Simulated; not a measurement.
**Sr2NCl: response to strain**

Sr2NCl is deformed so: equal xx and yy strain of -2 %. What stress and forces result, by LAPW, PAW and all-electron datasets made for the crystal?

Computed with an electronic-structure code (DFT PBEsol, scalar-relativistic, unless a step's input says otherwise).

## Step 1: Starting point

The structure is trigonal, space group R-3m (No. 166). Conventional cell: a = 3.889 Å, b = 3.889 Å, c = 20.898 Å, α = 90.00°, β = 90.00°, γ = 120.00°. Sr (site symmetry 3m) is surrounded by 3 N at 2.61 Å and 3 Cl at 3.10 Å. N (site symmetry -3m) is surrounded by 6 Sr at 2.61 Å. Cl (site symmetry -3m) is surrounded by 6 Sr at 3.10 Å.

As a file:

```cif
data_structure
_symmetry_space_group_name_H-M 'R-3m:H'
_symmetry_Int_Tables_number 166
_cell_length_a 3.8886
_cell_length_b 3.8886
_cell_length_c 20.8977
_cell_angle_alpha 90.000
_cell_angle_beta 90.000
_cell_angle_gamma 120.000
_cell_volume 273.66
loop_
_atom_site_label
_atom_site_type_symbol
_atom_site_symmetry_multiplicity
_atom_site_Wyckoff_symbol
_atom_site_fract_x
_atom_site_fract_y
_atom_site_fract_z
_atom_site_occupancy
Sr1 Sr 6 c 0.00000 0.00000 0.23080 1
N1 N 3 b 0.33333 0.66667 0.16667 1
Cl1 Cl 3 a 0.00000 0.00000 0.00000 1
```

The file gives the conventional cell by its symmetry; the runs use the cell typed in the input.

Atoms are numbered in the order of the input: Sr1, Sr2, N3, Cl4.

## Step 2: After the deformation

Space group R-3m before, R-3m after.

## Step 3: Full-potential LAPW

The input, input.yaml:

```yaml
crystal:
  lattice:
    - [1.9054126452, 1.1000905036, 6.9659]
    - [-1.9054126452, 1.1000905036, 6.9659]
    - [0.0, -2.2001810073, 6.9659]
  atoms:
    - { symbol: Sr, position: [0.2308, 0.2308, 0.2308] }
    - { symbol: Sr, position: [0.7692, 0.7692, 0.7692] }
    - { symbol: "N", position: [0.5, 0.5, 0.5] }
    - { symbol: Cl, position: [0.0, 0.0, 0.0] }
kpoints:
  mp_grid: { grid: [9, 9, 9] }
  band_path:
    path:
      - [0.0, 0.0, 0.0]
      - [0.5, 0.5, 0.5]
      - [0.8167064404, 0.1832935596, 0.5]
      - [0.5, -0.1832935596, 0.1832935596]
      - [0.5, 0.0, 0.0]
      - [0.0, 0.0, 0.0]
      - [0.3416467798, -0.3416467798, 0.0]
      - [0.6583532202, 0.0, 0.3416467798]
      - [0.5, 0.0, 0.5]
    npoints: 5
scf:
  occupations: { method: fermi_dirac, width: 0.02 }
hamiltonian:
  xc: pbesol
  pseudopotentials: { kind: all_electron, lapw: { basis_error: 0.001 } }
output:
  forces: true
  stress: true
  eigenvalues: true
```

Started as:

```bash
$ dft run input.yaml --threads 1 --pin off --max-ram 4096MiB --backend cpu --events-out ev --progress --plain --runs-dir out
```

Log, cut to the lines that bear on the results:

```text
LAPW: plane waves up to 7.390 Å⁻¹, error target 1.0e-3 eV per atom; small_component_spin mean_spin; N in spheres of 1.223 Å, 5 of its electrons in bands, Dirac shells []; Cl in spheres of 1.353 Å, 15 of its electrons in bands, Dirac shells []; Sr in spheres of 1.353 Å, 28 of its electrons [...]
Pseudopotentials: kind: all_electron
Pseudopotential: Sr, LAPW, valence charge 28, Koelling and Harmon's equation, gaussian nucleus
Pseudopotential: N, LAPW, valence charge 5, Koelling and Harmon's equation, gaussian nucleus
Pseudopotential: Cl, LAPW, valence charge 15, Koelling and Harmon's equation, gaussian nucleus
Functional definition: PBEsol
[...]
Crystal: 4 atoms, lattice volume = 87.608 Å³
Basis set: ecut = 208.08146655776994 eV, 611 PW (Γ), FFT grids on a1−a3, a2−a3, a3, exchange–correlation at level 2
Bands: 46, of which v1, the nominal top of the filled ones, is band 38 counted from 1 (37 counted from 0)
Symmetry: 12 space group operations
Space group: R-3m (ITA 166), of the structure as read, at distance tolerance 4.4e-5 Å
k-points: 85 of 729
[...]
SCF iter   1: F=—  HF=-186969.044043 eV  |F-HF|=—  |Δ(HF+E_count)|=         —  Δρ=6.80e-2  dr2=1.12e1  ethr=1.47e-2  ⟨swp⟩=2.0  Hψ=23882  notcnv=0
[...]
the basis was enlarged: its passes take 503.7 KiB over the memory plan, 1 of 1 planned eigensolver slots
[...]
SCF iter  10: F=-186964.188398 eV  HF=-186964.188398 eV  |F-HF|=1.09e-8  |Δ(HF+E_count)|=   3.76e-8  Δρ=6.43e-6  dr2=6.26e-8  ethr=2.60e-10  ⟨swp⟩=3.0  Hψ=11552  notcnv=0
[...]
NSCF: frozen V_eff on 41 k-points
SCF converged after 10 iterations
Free energy (F): -186964.188398 eV
[...]
E sigma→0 (E₀):  -186964.188398 eV
Fermi energy:    10.135760 eV
[...]
--- Forces (eV/Å), atoms counted from 1 ---
  atom   1  Sr    -0.00000000     0.00000000    -0.02388166
  atom   2  Sr     0.00000000    -0.00000000     0.02388166
  atom   3  N     -0.00000000    -0.00000000    -0.00000000
  atom   4  Cl     0.00000000    -0.00000000    -0.00000000
[...]
--- Stress (GPa, compression-positive) ---
        1.330333       0.000000      -0.000000
        0.000000       1.330333       0.000000
       -0.000000       0.000000       0.660083
  P = ⅓ Tr σ = 1.1069 GPa (11.069 kbar)
--- Band table (eV; the first three rows and the last of 85) ---
[...]
```

Wall time 70 s (1 thread of Arm Neoverse V2, shared host); peak memory 0.66 GiB.

In short: pressure 1.11 GPa; gap 1.73 eV, direct at F; largest force 0.024 eV/Å.

## Step 4: PAW with frozen cores

The input, input.yaml:

```yaml
crystal:
  lattice:
    - [1.9054126452, 1.1000905036, 6.9659]
    - [-1.9054126452, 1.1000905036, 6.9659]
    - [0.0, -2.2001810073, 6.9659]
  atoms:
    - { symbol: Sr, position: [0.2308, 0.2308, 0.2308] }
    - { symbol: Sr, position: [0.7692, 0.7692, 0.7692] }
    - { symbol: "N", position: [0.5, 0.5, 0.5] }
    - { symbol: Cl, position: [0.0, 0.0, 0.0] }
kpoints:
  mp_grid: { grid: [9, 9, 9] }
scf:
  occupations: { method: fermi_dirac, width: 0.02 }
hamiltonian:
  xc: pbesol
  pseudopotentials: { kind: paw }
output:
  forces: true
  stress: true
  eigenvalues: true
  efg: { contact_densities: true }
```

Started as:

```bash
$ dft run input.yaml --threads 1 --pin off --max-ram 4096MiB --backend cpu --events-out ev --progress --plain --runs-dir out
```

Log, cut to the lines that bear on the results:

```text
[...]
Sr: output.efg is read without spin–orbit coupling, which moves field gradients at and beside such atoms by some per cent and up to a factor of two; PAW files take it under magnetization.noncollinear and magnetization.spin_orbit
[...]
Pseudopotentials: kind: paw
Pseudopotential: Sr, paw, valence charge 10, recommended cutoff 420 eV (normal)
Pseudopotential: N, paw, valence charge 5, recommended cutoff 420 eV (normal)
Pseudopotential: Cl, paw, valence charge 7, recommended cutoff 420 eV (normal)
Functional definition: PBEsol
[...]
Crystal: 4 atoms, lattice volume = 87.608 Å³
Basis set: ecut = 420 eV, 1709 PW (Γ), FFT grids on a1−a3, a2−a3, a3, exchange–correlation on 54×54×100 points (8 copies of the dense FFT grid, shifted against one another)
Bands: 20, of which v1, the nominal top of the filled ones, is band 16 counted from 1 (15 counted from 0)
[...]
--- PAW observables at the nuclei: V_zz in 10²¹ V/m², potentials from the cell's mean, atoms counted from 1 ---
  atom   1  Sr V_zz =    +2.612361   η = 0.0000   by run symmetry: allowed
            electrostatic potential = -5510.096921 V   contact ρ = 400388.228725 e/Å³
  atom   2  Sr V_zz =    +2.612361   η = 0.0000   by run symmetry: allowed
            electrostatic potential = -5510.096921 V   contact ρ = 400388.228725 e/Å³
  atom   3  N  V_zz =    +1.035239   η = 0.0000   by run symmetry: allowed
            electrostatic potential = -516.851785 V   contact ρ = 1406.127710 e/Å³
  atom   4  Cl V_zz =    +1.871180   η = 0.0000   by run symmetry: allowed
            electrostatic potential = -1776.703754 V   contact ρ = 24016.320781 e/Å³
--- Band table (eV; the first three rows and the last of 85) ---
  k-point 0: bands = ["-25.6913", "-25.5855", "-9.1234", "-7.6081", "-7.5659", "-7.5659", "-7.5647", "-7.4699", "-7.4699", "-2.3765", "2.8700", "4.1580", "4.1580", "6.9476", "7.7500", "7.7500", "10.0779", "11.4266", "12.3276", "12.3276"]
[...]
```

Run time: 8.7 s. Hardware: 1 thread of Arm Neoverse V2, shared host; peak memory 0.43 GiB.

Read from it: pressure 1.10 GPa; gap on the k mesh 1.78 eV (an odd mesh misses the zone boundary); largest force 0.024 eV/Å; Vzz Sr1 2.61 (η = 0.00), N3 1.04 (η = 0.00), Cl4 1.87 (η = 0.00) (10²¹ V/m²).

## Step 5: All-electron PAW on datasets made for the crystal

input.yaml, as its differences from that of step 4:

```diff
@@ -16,3 +16,3 @@
   xc: pbesol
-  pseudopotentials: { kind: paw }
+  pseudopotentials: { kind: all_electron, datasets: crystal }
 output:
```

Started as:

```bash
$ dft run input.yaml --threads 1 --pin off --max-ram 4096MiB --backend cpu --events-out ev --progress --plain --runs-dir out
```

Log, cut to the lines that bear on the results:

```text
[...]
Sr: output.efg is read without spin–orbit coupling, which moves field gradients at and beside such atoms by some per cent and up to a factor of two; PAW files take it under magnetization.noncollinear and magnetization.spin_orbit
[...]
Pseudopotentials: kind: all_electron
Pseudopotential: Sr, paw, valence charge 10, recommended cutoff 260 eV (normal), Koelling and Harmon's equation, gaussian nucleus
Pseudopotential: N, paw, valence charge 5, recommended cutoff 260 eV (normal), Koelling and Harmon's equation, gaussian nucleus
Pseudopotential: Cl, paw, valence charge 7, recommended cutoff 260 eV (normal), Koelling and Harmon's equation, gaussian nucleus
Functional definition: PBEsol
[...]
Crystal: 4 atoms, lattice volume = 87.608 Å³
[...]
  P = ⅓ Tr σ = 1.1058 GPa (11.058 kbar)
--- PAW observables at the nuclei: V_zz in 10²¹ V/m², potentials from the cell's mean, atoms counted from 1 ---
  atom   1  Sr V_zz =    +2.580863   η = 0.0000   by run symmetry: allowed
            electrostatic potential = -5508.172906 V   contact ρ = 400454.502423 e/Å³
  atom   2  Sr V_zz =    +2.580863   η = 0.0000   by run symmetry: allowed
            electrostatic potential = -5508.172906 V   contact ρ = 400454.502423 e/Å³
  atom   3  N  V_zz =    +1.033651   η = 0.0000   by run symmetry: allowed
            electrostatic potential = -516.118440 V   contact ρ = 1406.383267 e/Å³
  atom   4  Cl V_zz =    +1.856391   η = 0.0000   by run symmetry: allowed
            electrostatic potential = -1775.241295 V   contact ρ = 24040.952729 e/Å³
--- Band table (eV; the first three rows and the last of 85) ---
  k-point 0: bands = ["-24.3911", "-24.2852", "-7.8227", "-6.3071", "-6.2659", "-6.2659", "-6.2648", "-6.1698", "-6.1698", "-1.0753", "4.1704", "5.4581", "5.4581", "8.2471", "9.0492", "9.0492", "11.3793", "12.7268"]
[...]
```

Run time: 19 s. Hardware: 1 thread of Arm Neoverse V2, shared host; peak memory 0.69 GiB.

This run gives: pressure 1.11 GPa; gap on the k mesh 1.78 eV (an odd mesh misses the zone boundary); largest force 0.024 eV/Å; Vzz Sr1 2.58 (η = 0.00), N3 1.03 (η = 0.00), Cl4 1.86 (η = 0.00) (10²¹ V/m²).

## Step 6: Side by side

Stress (GPa, compression positive):

| method | xx | yy | zz | yz | xz | xy |
| --- | --- | --- | --- | --- | --- | --- |
| LAPW | 1.33 | 1.33 | 0.66 | 0.00 | 0.00 | 0.00 |
| PAW | 1.33 | 1.33 | 0.65 | 0.00 | 0.00 | 0.00 |
| crystal datasets | 1.33 | 1.33 | 0.66 | 0.00 | 0.00 | 0.00 |

Forces (eV/Å):

| atom | LAPW x | LAPW y | LAPW z | PAW x | PAW y | PAW z | crystal datasets x | crystal datasets y | crystal datasets z |
| --- | --- | --- | --- | --- | --- | --- | --- | --- | --- |
| Sr1 | 0.000 | 0.000 | -0.024 | 0.000 | 0.000 | -0.024 | 0.000 | 0.000 | -0.024 |
| Sr2 | 0.000 | 0.000 | 0.024 | 0.000 | 0.000 | 0.024 | 0.000 | 0.000 | 0.024 |
| N3 | 0.000 | 0.000 | 0.000 | 0.000 | 0.000 | 0.000 | 0.000 | 0.000 | 0.000 |
| Cl4 | 0.000 | 0.000 | 0.000 | 0.000 | 0.000 | 0.000 | 0.000 | 0.000 | 0.000 |

| method | pressure (GPa) | gap on the k mesh (eV) | largest force (eV/Å) | Vzz Sr1 (10²¹ V/m²) | Vzz N3 (10²¹ V/m²) | Vzz Cl4 (10²¹ V/m²) | SCF cycles, by the record's count |
| --- | --- | --- | --- | --- | --- | --- | --- |
| LAPW | 1.11 | 1.78 | 0.024 | – | – | – | 10 |
| PAW | 1.10 | 1.78 | 0.024 | 2.61 | 1.04 | 1.87 | 7 |
| crystal datasets | 1.11 | 1.78 | 0.024 | 2.58 | 1.03 | 1.86 | 10 |

## Step 7: Outcome

```
                                 quantity                                           value
                                 pressure  LAPW 1.11, PAW 1.10, crystal datasets 1.11 GPa
largest shear or deviatoric stress (LAPW)                                        0.45 GPa
```

What this shows: The largest part of the stress beyond the pressure is 0.45 GPa in size, in the zz component; the atoms are carried along and not relaxed. No run of the undeformed cell stands beside it, so pressure and stress hold what the given cell had before the change, as far as its symmetry allows. PAW: stress within 0.01 GPa of LAPW, forces within 1 meV/Å. Crystal datasets: stress within 0.01 GPa of LAPW, forces within 1 meV/Å.
